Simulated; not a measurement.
**CH4AlClS2: single points with varied inputs**

Aim: run CH4AlClS2 under a spread of inputs, and see what each costs and gives.

The runs use an electronic-structure code, Gaussian basis; the settings change from run to run.

## (1) The relaxed structure

The geometry comes from an earlier relaxation with PBE0-D4 in a triple-zeta def2 set; it is a stationary point, not always the lowest conformer.

SMILES `S[CH2][Al]([SH])[Cl]`, 9 atoms, charge 0, spin multiplicity 1.

Atoms are counted from 1 here; the program's logs count them from 0.

Bond lengths: S1–C2 1.859 Å, S1–H6 1.344 Å, C2–Al3 1.929 Å, C2–H7 1.086 Å, C2–H8 1.090 Å, Al3–S4 2.179 Å, Al3–Cl5 2.106 Å, S4–H9 1.344 Å. Angles: C2–S1–H6 96.9°, S1–C2–Al3 84.2°, S1–C2–H7 110.7°, S1–C2–H8 104.9°, Al3–C2–H7 126.3°, Al3–C2–H8 115.5°, H7–C2–H8 109.8°, C2–Al3–S4 120.6°, C2–Al3–Cl5 119.5°, S4–Al3–Cl5 119.7°, Al3–S4–H9 92.6°.

## (2) wB97X/def2-mTZVP

in.yaml

```yaml
crystal:
  periodic: [false, false, false]
  atoms:
    - {symbol: S, position_ang: [1.495144, -0.303996, 1.100766]}
    - {symbol: C, position_ang: [0.726860, -1.064929, -0.411335]}
    - {symbol: Al, position_ang: [-0.571691, 0.349467, -0.221649]}
    - {symbol: S, position_ang: [-2.516027, -0.041752, 0.680014]}
    - {symbol: Cl, position_ang: [-0.162981, 2.248142, -1.036831]}
    - {symbol: H, position_ang: [2.103090, 0.719705, 0.476565]}
    - {symbol: H, position_ang: [1.459911, -1.162124, -1.207151]}
    - {symbol: H, position_ang: [0.396254, -2.052929, -0.089836]}
    - {symbol: H, position_ang: [-2.842060, 1.262214, 0.692458]}
basis:
  gaussian: {orbitals: def2-mTZVP}
hamiltonian: {xc: {name: wB97X}}
output: {forces: true}
```

Run with:

```bash
$ dft run in.yaml --threads 4 --pin off --events-out ev --progress --plain --max-ram 10444MiB
```

The program printed, cut to the lines that bear on the results:

```text
Functional definition: wB97X
  name "wB97X"
  cite "Chai & Head-Gordon, J. Chem. Phys. 128, 084106 (2008) doi:10.1063/1.2834918"
  cite "Becke, J. Chem. Phys. 107, 8554 (1997) doi:10.1063/1.475007"
[...]
  # The coefficients of nought are those of the uniform gas.
[...]
      + exact_x_lr(omega)
[...]
      + integral(e_c_pw_opposite_spin*poly(b97_u_opposite, 1, cos1, cos2, cos3, cos4))
1082 factors; integrals over basis functions are off by at most 1.0e-3 eV
323 factors; integrals over basis functions are off by at most 5.9e-6 eV
[...]
mean field -41896.03896956 eV, -1539.6510339762 hartree, gradient 5.1e-5 eV, S^2 0.000000; 0 other end points of the search recorded, 0 dependent functions left out
[...]
reference -41896.03893476 eV, -1539.6510326971 hartree; 36, 36 occupied and 83, 83 virtual orbitals, 1082 factors
Total energy: -41896.03893476 eV, -1539.6510326971 hartree
Atom 0 at     1.495144    -0.303996     1.100766 Å, force     0.056700     0.077992     0.180424 eV/Å
Atom 1 at     0.726860    -1.064929    -0.411335 Å, force    -0.043695    -0.040603    -0.058546 eV/Å
Atom 2 at    -0.571691     0.349467    -0.221649 Å, force    -0.070583    -0.272271    -0.017482 eV/Å
Atom 3 at    -2.516027    -0.041752     0.680014 Å, force     0.102966     0.020297    -0.059768 eV/Å
Atom 4 at    -0.162981     2.248142    -1.036831 Å, force     0.004670     0.067215    -0.009187 eV/Å
Atom 5 at     2.103090     0.719705     0.476565 Å, force     0.125325     0.027788    -0.017048 eV/Å
Atom 6 at     1.459911    -1.162124    -1.207151 Å, force    -0.055233    -0.002436     0.012099 eV/Å
Atom 7 at     0.396254    -2.052929    -0.089836 Å, force     0.000443     0.038067    -0.078275 eV/Å
Atom 8 at    -2.842060     1.262214     0.692458 Å, force    -0.120592     0.083951     0.047783 eV/Å
Dipole moment:     0.358394    -0.179892    -0.099205 e Å
```

Wall time 3.4 s (4 threads of Intel Xeon Platinum 8375C at 2.90GHz, shared host).

Largest force 0.282 eV/Å, dipole 1.98 D.

## (3) B3LYP5/ANO-RCC-VTZP

Set apart from the defaults: multiplicity 3, restricted open-shell orbitals.

in.yaml: that of step 2 with these lines changed.

```diff
@@ -13,4 +13,5 @@
 basis:
-  gaussian: {orbitals: def2-mTZVP}
-hamiltonian: {xc: {name: wB97X}}
+  gaussian: {orbitals: ANO-RCC-VTZP}
+magnetization: {spin_polarized: false, initial_magnetization: 2}
+hamiltonian: {xc: {name: B3LYP5}}
 output: {forces: true}
```

Launched as before.

The program printed, cut to the lines that bear on the results:

```text
Functional definition: B3LYP5
  name "B3LYP5"
  cite "Stephens, Devlin, Chabalowski & Frisch, J. Phys. Chem. 98, 11623 (1994) doi:10.1021/j100096a001"
  cite "Becke, Phys. Rev. A 38, 3098 (1988) doi:10.1103/PhysRevA.38.3098"
  cite "Lee, Yang & Parr, Phys. Rev. B 37, 785 (1988) doi:10.1103/PhysRevB.37.785"
  cite "Vosko, Wilk & Nusair, Can. J. Phys. 58, 1200 (1980) doi:10.1139/p80-159"
[...]
1856 factors; their error is unknown
[...]
mean field -41998.76110196 eV, -1543.4260027143 hartree, gradient 2.4e-5 eV, S^2 2.000000; 10 other end points of the search recorded, 0 dependent functions left out
[...]
reference -41998.76139351 eV, -1543.4260134286 hartree; 37, 35 occupied and 185, 187 virtual orbitals, 1856 factors
Total energy: -41998.76139351 eV, -1543.4260134286 hartree
Relativity: scalar
Atom 0 at     1.495144    -0.303996     1.100766 Å, force     0.286025    -0.105633     2.650584 eV/Å
Atom 1 at     0.726860    -1.064929    -0.411335 Å, force     1.453028    -1.480893    -0.647944 eV/Å
Atom 2 at    -0.571691     0.349467    -0.221649 Å, force    -1.117011     0.586098    -0.687471 eV/Å
Atom 3 at    -2.516027    -0.041752     0.680014 Å, force    -0.163487    -0.137500     0.320538 eV/Å
Atom 4 at    -0.162981     2.248142    -1.036831 Å, force     0.100585     0.228751     0.020699 eV/Å
Atom 5 at     2.103090     0.719705     0.476565 Å, force     0.255908     0.155635    -0.975565 eV/Å
Atom 6 at     1.459911    -1.162124    -1.207151 Å, force    -0.251153     0.454365    -0.697717 eV/Å
Atom 7 at     0.396254    -2.052929    -0.089836 Å, force    -0.442905     0.173310     0.053577 eV/Å
Atom 8 at    -2.842060     1.262214     0.692458 Å, force    -0.120990     0.125869    -0.036700 eV/Å
Dipole moment:     0.276551    -0.125245     0.130122 e Å
```

Run time: 41 s. Hardware: 4 threads of Intel Xeon Platinum 8375C at 2.90GHz, shared host; peak memory 1.5 GiB.

Largest force 2.668 eV/Å, dipole 1.59 D.

## (4) r2SCAN50/6-31G

This run has D3(BJ) dispersion, the search for lower states set to light.

in.yaml: that of step 3 with these lines changed.

```diff
@@ -13,5 +13,5 @@
 basis:
-  gaussian: {orbitals: ANO-RCC-VTZP}
-magnetization: {spin_polarized: false, initial_magnetization: 2}
-hamiltonian: {xc: {name: B3LYP5}}
+  gaussian: {orbitals: 6-31G}
+hamiltonian: {xc: {name: r2SCAN50}, dispersion: d3bj}
+scf: {lower_state_search: light}
 output: {forces: true}
```

The command is unchanged.

The program printed, cut to the lines that bear on the results:

```text
Warning: the engine holds no damping parameters fitted to this dispersion correction and functional, so the run takes those fitted to r2scan50 beside the three-body term, which d3bj leaves out (hamiltonian.dispersion, under Limitations)
Functional definition: r2SCAN50
  name "r2SCAN50"
  cite "Bursch, Neugebauer, Ehlert & Grimme, J. Chem. Phys. 156, 134105 (2022) doi:10.1063/5.0086040"
  cite "Furness, Kaplan, Ning, Perdew & Sun, J. Phys. Chem. Lett. 11, 8208 (2020) doi:10.1021/acs.jpclett.0c02405"
  cite "Furness, Kaplan, Ning, Perdew & Sun, J. Phys. Chem. Lett. 11, 9248 (2020) doi:10.1021/acs.jpclett.0c03077"
  parent r2scan
[...]
813 factors; integrals over basis functions are off by at most 2.8e-4 eV
[...]
mean field -41886.03802913 eV, -1539.2835061941 hartree, gradient 2.9e-5 eV, S^2 0.000000; 0 other end points of the search recorded, 0 dependent functions left out
[...]
reference -41886.03803612 eV, -1539.2835064512 hartree; 36, 36 occupied and 33, 33 virtual orbitals, 813 factors
Total energy: -41886.15421169 eV, -1539.2877758245 hartree
Atom 0 at     1.495144    -0.303996     1.100766 Å, force     0.640608     0.228345     1.391928 eV/Å
Atom 1 at     0.726860    -1.064929    -0.411335 Å, force    -0.182086    -0.732733    -0.763440 eV/Å
Atom 2 at    -0.571691     0.349467    -0.221649 Å, force    -0.003542    -1.398978    -0.191646 eV/Å
Atom 3 at    -2.516027    -0.041752     0.680014 Å, force    -0.396559    -0.315345     0.191206 eV/Å
Atom 4 at    -0.162981     2.248142    -1.036831 Å, force     0.268618     1.185706    -0.477442 eV/Å
Atom 5 at     2.103090     0.719705     0.476565 Å, force     0.448883     0.308297    -0.133021 eV/Å
Atom 6 at     1.459911    -1.162124    -1.207151 Å, force    -0.314909     0.044973     0.088033 eV/Å
Atom 7 at     0.396254    -2.052929    -0.089836 Å, force    -0.028418     0.255924    -0.263014 eV/Å
Atom 8 at    -2.842060     1.262214     0.692458 Å, force    -0.432595     0.423810     0.157396 eV/Å
Dipole moment:     0.396206    -0.197049    -0.146791 e Å
```

Run time: 2.9 s. Hardware: 4 threads of Intel Xeon Platinum 8375C at 2.90GHz, shared host.

Largest force 1.549 eV/Å, dipole 2.24 D.

## (5) MP2/def2-SVP

Set apart from the defaults: correlated electrons set to all.

in.yaml: that of step 4 with these lines changed.

```diff
@@ -13,5 +13,5 @@
 basis:
-  gaussian: {orbitals: 6-31G}
-hamiltonian: {xc: {name: r2SCAN50}, dispersion: d3bj}
-scf: {lower_state_search: light}
+  gaussian: {orbitals: def2-SVP}
+hamiltonian: {xc: {name: HF}}
+correlation: {method: mp2, electrons: all}
 output: {forces: true}
```

The command is unchanged.

The program printed, cut to the lines that bear on the results:

```text
Functional definition: HF
  name "HF"
  cite "Fock, Z. Phys. 61, 126 (1930) doi:10.1007/BF01340294"
  parent pbe
[...]
995 factors; integrals over basis functions are off by at most 1.1e-3 eV
[...]
mean field -41804.93731122 eV, -1536.3031097831 hartree, gradient 2.6e-6 eV, S^2 0.000000; 0 other end points of the search recorded, 0 dependent functions left out
reference -41804.93731122 eV, -1536.3031097831 hartree; 36, 36 occupied and 70, 70 virtual orbitals, 995 factors
second order -17.31253113 eV of doubles, -0.00000000 eV of singles
[...]
Total energy: -41822.24984235 eV, -1536.9393335673 hartree
Atom 0 at     1.495144    -0.303996     1.100766 Å, force     0.208931     0.117588     0.219799 eV/Å
Atom 1 at     0.726860    -1.064929    -0.411335 Å, force    -0.150567     0.232506     0.043162 eV/Å
Atom 2 at    -0.571691     0.349467    -0.221649 Å, force    -0.196701     0.002575    -0.051628 eV/Å
Atom 3 at    -2.516027    -0.041752     0.680014 Å, force     0.007487     0.103578    -0.029631 eV/Å
Atom 4 at    -0.162981     2.248142    -1.036831 Å, force     0.014044     0.029435    -0.015511 eV/Å
Atom 5 at     2.103090     0.719705     0.476565 Å, force    -0.033485    -0.094641     0.006819 eV/Å
Atom 6 at     1.459911    -1.162124    -1.207151 Å, force     0.195156    -0.049210    -0.239711 eV/Å
Atom 7 at     0.396254    -2.052929    -0.089836 Å, force    -0.068583    -0.246847     0.048071 eV/Å
Atom 8 at    -2.842060     1.262214     0.692458 Å, force     0.023719    -0.094984     0.018629 eV/Å
Dipole moment:     0.346834    -0.129350    -0.058645 e Å
```

It took 2.3 s on 4 threads of Intel Xeon Platinum 8375C at 2.90GHz, shared host.

Largest force 0.325 eV/Å, dipole 1.80 D.

## (6) SPW92/def2-TZVPD

Options: charge +1, multiplicity 2, finite nuclei.

in.yaml: that of step 5 with these lines changed.

```diff
@@ -13,5 +13,6 @@
 basis:
-  gaussian: {orbitals: def2-SVP}
-hamiltonian: {xc: {name: HF}}
-correlation: {method: mp2, electrons: all}
+  gaussian: {orbitals: def2-TZVPD, nuclear_model: gaussian}
+total_charge: 1
+magnetization: {spin_polarized: true, initial_magnetization: 1}
+hamiltonian: {xc: {name: SPW92}}
 output: {forces: true}
```

Same command.

The program printed, cut to the lines that bear on the results:

```text
Functional definition: SPW92
  name "SPW92"
  cite "Dirac, Proc. Camb. Phil. Soc. 26, 376 (1930) doi:10.1017/S0305004100016108"
  cite "Slater, Phys. Rev. 81, 385 (1951) doi:10.1103/PhysRev.81.385"
  cite "Perdew & Wang, Phys. Rev. B 45, 13244 (1992) doi:10.1103/PhysRevB.45.13244"
[...]
1508 factors; their error is unknown
[...]
mean field -41734.93940253 eV, -1533.7307340850 hartree, gradient 1.3e-5 eV, S^2 0.751649; 4 other end points of the search recorded, 0 dependent functions left out
[...]
reference -41734.93946863 eV, -1533.7307365143 hartree; 36, 35 occupied and 218, 219 virtual orbitals, 1508 factors
Total energy: -41734.93946863 eV, -1533.7307365143 hartree
Atom 0 at     1.495144    -0.303996     1.100766 Å, force    -0.946827    -0.915939    -0.601160 eV/Å
Atom 1 at     0.726860    -1.064929    -0.411335 Å, force     1.323763    -0.026078     1.425457 eV/Å
Atom 2 at    -0.571691     0.349467    -0.221649 Å, force    -0.333313     1.393390    -0.542894 eV/Å
Atom 3 at    -2.516027    -0.041752     0.680014 Å, force     0.080305    -0.706890     0.275339 eV/Å
Atom 4 at    -0.162981     2.248142    -1.036831 Å, force    -0.024001    -0.698366     0.302894 eV/Å
Atom 5 at     2.103090     0.719705     0.476565 Å, force     0.304985     0.434369    -0.323724 eV/Å
Atom 6 at     1.459911    -1.162124    -1.207151 Å, force     0.099634     0.305503    -0.565330 eV/Å
Atom 7 at     0.396254    -2.052929    -0.089836 Å, force    -0.392622    -0.304441     0.133925 eV/Å
Atom 8 at    -2.842060     1.262214     0.692458 Å, force    -0.111925     0.518452    -0.104509 eV/Å
Dipole moment:     0.339660    -0.575761     0.188414 e Å
```

It took 9.5 s on 4 threads of Intel Xeon Platinum 8375C at 2.90GHz, shared host; peak memory 0.65 GiB.

Largest force 1.945 eV/Å, ⟨S²⟩ 0.752.

## (7) B3LYP/def2-SVPD

Set apart from the defaults: D3(BJ) dispersion, the search for lower states set to full.

in.yaml: that of step 6 with these lines changed.

```diff
@@ -13,6 +13,4 @@
 basis:
-  gaussian: {orbitals: def2-TZVPD, nuclear_model: gaussian}
-total_charge: 1
-magnetization: {spin_polarized: true, initial_magnetization: 1}
-hamiltonian: {xc: {name: SPW92}}
-output: {forces: true}
+  gaussian: {orbitals: def2-SVPD}
+hamiltonian: {xc: {name: B3LYP}, dispersion: d3bj}
+scf: {lower_state_search: full}
```

The command is unchanged.

The program printed, cut to the lines that bear on the results:

```text
Functional definition: B3LYP
  name "B3LYP"
  cite "Stephens, Devlin, Chabalowski & Frisch, J. Phys. Chem. 98, 11623 (1994) doi:10.1021/j100096a001"
  cite "Becke, Phys. Rev. A 38, 3098 (1988) doi:10.1103/PhysRevA.38.3098"
  cite "Lee, Yang & Parr, Phys. Rev. B 37, 785 (1988) doi:10.1103/PhysRevB.37.785"
  cite "Vosko, Wilk & Nusair, Can. J. Phys. 58, 1200 (1980) doi:10.1139/p80-159"
[...]
1489 factors; their error is unknown
[...]
mean field -41884.80821768 eV, -1539.2383114572 hartree, gradient 3.3e-5 eV, S^2 0.000000; 0 other end points of the search recorded, 0 dependent functions left out
reference -41884.80851685 eV, -1539.2383224515 hartree; 36, 36 occupied and 121, 121 virtual orbitals, 1489 factors
Total energy: -41885.34402823 eV, -1539.2580021316 hartree
```

Wall time 2.1 s (4 threads of Intel Xeon Platinum 8375C at 2.90GHz, shared host).

## (8) B3LYP/def2-TZVP

This run has D4 dispersion, high accuracy.

in.yaml: that of step 7 with these lines changed.

```diff
@@ -13,4 +13,5 @@
 basis:
-  gaussian: {orbitals: def2-SVPD}
-hamiltonian: {xc: {name: B3LYP}, dispersion: d3bj}
-scf: {lower_state_search: full}
+  gaussian: {orbitals: def2-TZVP}
+hamiltonian: {xc: {name: B3LYP}, dispersion: d4}
+accuracy: high
+output: {forces: true}
```

The command is unchanged.

The program printed, cut to the lines that bear on the results:

```text
Functional definition: B3LYP
  name "B3LYP"
  cite "Stephens, Devlin, Chabalowski & Frisch, J. Phys. Chem. 98, 11623 (1994) doi:10.1021/j100096a001"
  cite "Becke, Phys. Rev. A 38, 3098 (1988) doi:10.1103/PhysRevA.38.3098"
  cite "Lee, Yang & Parr, Phys. Rev. B 37, 785 (1988) doi:10.1103/PhysRevB.37.785"
  cite "Vosko, Wilk & Nusair, Can. J. Phys. 58, 1200 (1980) doi:10.1139/p80-159"
[...]
3553 factors; integrals over basis functions are off by at most 2.6e-8 eV
[...]
mean field -41899.70715596 eV, -1539.7858373400 hartree, gradient 5.1e-8 eV, S^2 0.000000; 0 other end points of the search recorded, 0 dependent functions left out
[...]
reference -41899.70719939 eV, -1539.7858389362 hartree; 36, 36 occupied and 167, 167 virtual orbitals, 3553 factors
Total energy: -41900.17216230 eV, -1539.8029260077 hartree
Atom 0 at     1.495144    -0.303996     1.100766 Å, force     0.234267     0.095878     0.304148 eV/Å
Atom 1 at     0.726860    -1.064929    -0.411335 Å, force    -0.112050    -0.164452    -0.223952 eV/Å
Atom 2 at    -0.571691     0.349467    -0.221649 Å, force    -0.042694    -0.071948    -0.081136 eV/Å
Atom 3 at    -2.516027    -0.041752     0.680014 Å, force    -0.069731    -0.015913     0.034745 eV/Å
Atom 4 at    -0.162981     2.248142    -1.036831 Å, force     0.021098     0.116132    -0.054346 eV/Å
Atom 5 at     2.103090     0.719705     0.476565 Å, force     0.027280     0.002594     0.017735 eV/Å
Atom 6 at     1.459911    -1.162124    -1.207151 Å, force    -0.042645    -0.004853     0.026310 eV/Å
Atom 7 at     0.396254    -2.052929    -0.089836 Å, force     0.018261     0.033697    -0.036660 eV/Å
Atom 8 at    -2.842060     1.262214     0.692458 Å, force    -0.033787     0.008865     0.013157 eV/Å
Dipole moment:     0.314747    -0.201465    -0.052511 e Å
```

It took 14 s on 4 threads of Intel Xeon Platinum 8375C at 2.90GHz, shared host; peak memory 1.2 GiB.

Largest force 0.396 eV/Å, dipole 1.81 D.

## (9) PBE0/pcseg-2

Options: charge -1, multiplicity 2, restricted open-shell orbitals, D4 dispersion.

in.yaml: that of step 8 with these lines changed.

```diff
@@ -13,5 +13,5 @@
 basis:
-  gaussian: {orbitals: def2-TZVP}
-hamiltonian: {xc: {name: B3LYP}, dispersion: d4}
-accuracy: high
-output: {forces: true}
+  gaussian: {orbitals: pcseg-2}
+total_charge: -1
+magnetization: {spin_polarized: false, initial_magnetization: 1}
+hamiltonian: {xc: {name: PBE0}, dispersion: d4}
```

Same command.

The program printed, cut to the lines that bear on the results:

```text
Functional definition: PBE0
  name "PBE0"
  cite "Adamo & Barone, J. Chem. Phys. 110, 6158 (1999) doi:10.1063/1.478522"
  cite "Perdew, Burke & Ernzerhof, Phys. Rev. Lett. 77, 3865 (1996) doi:10.1103/PhysRevLett.77.3865"
  parent pbe
[...]
1473 factors; their error is unknown
[...]
mean field -41881.59782286 eV, -1539.1203316233 hartree, gradient 2.0e-5 eV, S^2 0.750000; 9 other end points of the search recorded, 0 dependent functions left out
reference -41881.59786117 eV, -1539.1203330313 hartree; 37, 36 occupied and 185, 186 virtual orbitals, 1473 factors
Total energy: -41881.86911279 eV, -1539.1303013444 hartree
```

Run time: 14 s. Hardware: 4 threads of Intel Xeon Platinum 8375C at 2.90GHz, shared host; peak memory 1.1 GiB.

## (10) PBEsol/pcseg-2

This run has charge +1, multiplicity 2, atoms shaken by 0.08 Å, D3(BJ) dispersion, relativity set to scalar.

in.yaml

```yaml
crystal:
  periodic: [false, false, false]
  atoms:
    - {symbol: S, position_ang: [1.516191, -0.170188, 1.110306]}
    - {symbol: C, position_ang: [0.759740, -1.016813, -0.466334]}
    - {symbol: Al, position_ang: [-0.642987, 0.499719, -0.109813]}
    - {symbol: S, position_ang: [-2.470387, -0.110947, 0.765100]}
    - {symbol: Cl, position_ang: [-0.137527, 2.333381, -1.021775]}
    - {symbol: H, position_ang: [2.140466, 0.652420, 0.480175]}
    - {symbol: H, position_ang: [1.469881, -1.133657, -1.307505]}
    - {symbol: H, position_ang: [0.375143, -2.004837, -0.162267]}
    - {symbol: H, position_ang: [-2.818726, 1.558038, 0.701209]}
basis:
  gaussian: {orbitals: pcseg-2}
total_charge: 1
magnetization: {spin_polarized: true, initial_magnetization: 1}
hamiltonian: {xc: {name: PBEsol}, dispersion: d3bj, pseudopotentials: {relativity: scalar}}
output: {forces: true}
```

Launched as before.

The program printed, cut to the lines that bear on the results:

```text
Functional definition: PBEsol
  name "PBEsol"
  cite "Perdew et al., Phys. Rev. Lett. 100, 136406 (2008) doi:10.1103/PhysRevLett.100.136406"
  cite "Perdew, Burke & Ernzerhof, Phys. Rev. Lett. 77, 3865 (1996) doi:10.1103/PhysRevLett.77.3865"
  parent pbesol
[...]
1398 factors; their error is unknown
[...]
mean field -41896.58937265 eV, -1539.6712609165 hartree, gradient 2.7e-5 eV, S^2 0.752766; 4 other end points of the search recorded, 0 dependent functions left out
[...]
reference -41896.58942110 eV, -1539.6712626971 hartree; 36, 35 occupied and 186, 187 virtual orbitals, 1398 factors
Total energy: -41896.72580103 eV, -1539.6762745670 hartree
Relativity: scalar
Atom 0 at     1.516191    -0.170188     1.110306 Å, force    -3.826441    -4.732215     1.020348 eV/Å
Atom 1 at     0.759740    -1.016813    -0.466334 Å, force     0.972808     0.436484     1.720660 eV/Å
Atom 2 at    -0.642987     0.499719    -0.109813 Å, force     1.290060     0.602225    -0.910569 eV/Å
Atom 3 at    -2.470387    -0.110947     0.765100 Å, force    -1.265432     3.230220     0.313321 eV/Å
Atom 4 at    -0.137527     2.333381    -1.021775 Å, force    -0.180677    -0.642138     0.356436 eV/Å
Atom 5 at     2.140466     0.652420     0.480175 Å, force     2.861845     3.764086    -2.864048 eV/Å
Atom 6 at     1.469881    -1.133657    -1.307505 Å, force    -0.221324     0.606314     0.108234 eV/Å
Atom 7 at     0.375143    -2.004837    -0.162267 Å, force    -0.241026     0.171710     0.181043 eV/Å
Atom 8 at    -2.818726     1.558038     0.701209 Å, force     0.610187    -3.436686     0.074577 eV/Å
Dipole moment:     0.356001    -0.543477     0.180690 e Å
```

Run time: 6 s. Hardware: 4 threads of Intel Xeon Platinum 8375C at 2.90GHz, shared host.

Largest force 6.171 eV/Å, ⟨S²⟩ 0.753.

## (11) All runs side by side

```tsv
level	charge	multiplicity	geometry	functions	energy (eV)	time
wB97X/def2-mTZVP	0	1	relaxed	119	-41896.039	3.4 s
B3LYP5/ANO-RCC-VTZP	0	3	relaxed	222	-41998.761	41 s
r2SCAN50/6-31G	0	1	relaxed	69	-41886.154	2.9 s
MP2/def2-SVP	0	1	relaxed	106	-41822.250	2.3 s
SPW92/def2-TZVPD	1	2	relaxed	254	-41734.939	9.5 s
B3LYP/def2-SVPD	0	1	relaxed	157	-41885.344	2.1 s
B3LYP/def2-TZVP	0	1	relaxed	203	-41900.172	14 s
PBE0/pcseg-2	-1	2	relaxed	222	-41881.869	14 s
PBEsol/pcseg-2	1	2	shaken	222	-41896.726	6 s
```

## (12) Results

```
                                         quantity                      value
                                             runs                          9
                                         quickest     B3LYP/def2-SVPD, 2.1 s
                                          slowest  B3LYP5/ANO-RCC-VTZP, 41 s
spread of total energies, same state and geometry                    77.9 eV
                  dipole, same state and geometry             1.80 to 2.24 D
```

What this shows: B3LYP5/ANO-RCC-VTZP took 20 times as long as B3LYP/def2-SVPD. The jobs differ in tasks and options as well as level. Total energies at one charge and spin differ by 78 eV between levels, so only differences within one level mean anything. At the PBE0-D4/def2-TZVP geometry and in the same state, the sound runs without point charges leave forces up to 1.55 eV/Å (r2SCAN50/6-31G). At that geometry and state the dipole changes by 24 % between the lowest and highest value.
